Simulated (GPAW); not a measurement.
Runs of GPAW 26.7.0 on TePdSe. It takes space group P3m1 (No. 156, trigonal). The conventional cell has a = 3.927 Å, b = 3.927 Å, c = 5.029 Å, α = 90.00°, β = 90.00°, γ = 120.00°. Te (site symmetry 3m) is surrounded by 3 Pd at 2.66 Å. Pd (site symmetry 3m) is surrounded by 3 Se at 2.60 Å and 3 Te at 2.66 Å. Se (site symmetry 3m) has 3 Pd at 2.60 Å as nearest neighbours. The cell comes from a database or a generator and needn't be the stable form of this composition.

```csv
task,level,potentials or basis,U,k mesh,cutoff (eV),maxiter,band path,band points,convergence,pressure (GPa),largest force (eV/Å)
band structure,LDA,"the program's PAW data sets (release 1.2.1) made for this functional, pw",-,6 × 6 × 4,600,150,"GMKGALHA,LM,KH",60,-,-5.5,(a)
band structure,PBEsol+U,"PAW data sets generated in the run's folder for this functional, pw",Pd d U = 8 eV,7 × 7 × 5,600,150,"GMKGALHA,LM,KH",80,-,-3.8,0.06
band structure,PBEsol+U,"PAW data sets generated in the run's folder for this functional, pw",Pd d U = 1 eV,7 × 7 × 5,600,150,"GMKGALHA,LM,KH",80,-,(b),(c)
single point,LDA,"the program's PAW data sets (release 1.2.1) made for this functional, pw",-,6 × 6 × 4,450,120,-,-,default,-5.9,0.28
```

Alike in all rows: no spin polarisation; cell as given; smearing fermi-dirac 0.05 eV.

**Question.** Estimate the missing entries.

**Answer.** (a) 0.29; (b) -3.2; (c) 0.11.

Caveats: U without spin polarisation on a metal has little footing (some runs); the cutoff is short for stress and forces, so pressures can be off by a GPa or more (some runs).

Not every run made on this cell is shown here.

Wall-clock times with 3 atoms in the input: LDA single point, 14 s on one thread of Arm Neoverse V2; LDA band structure, 78 s on one thread of Intel Xeon Platinum 8375C (Ice Lake); PBEsol+U band structure (2 runs), 1.7 min each on one thread of Arm Neoverse V2. Each time covers all that its run computed. The hosts were shared with other jobs.
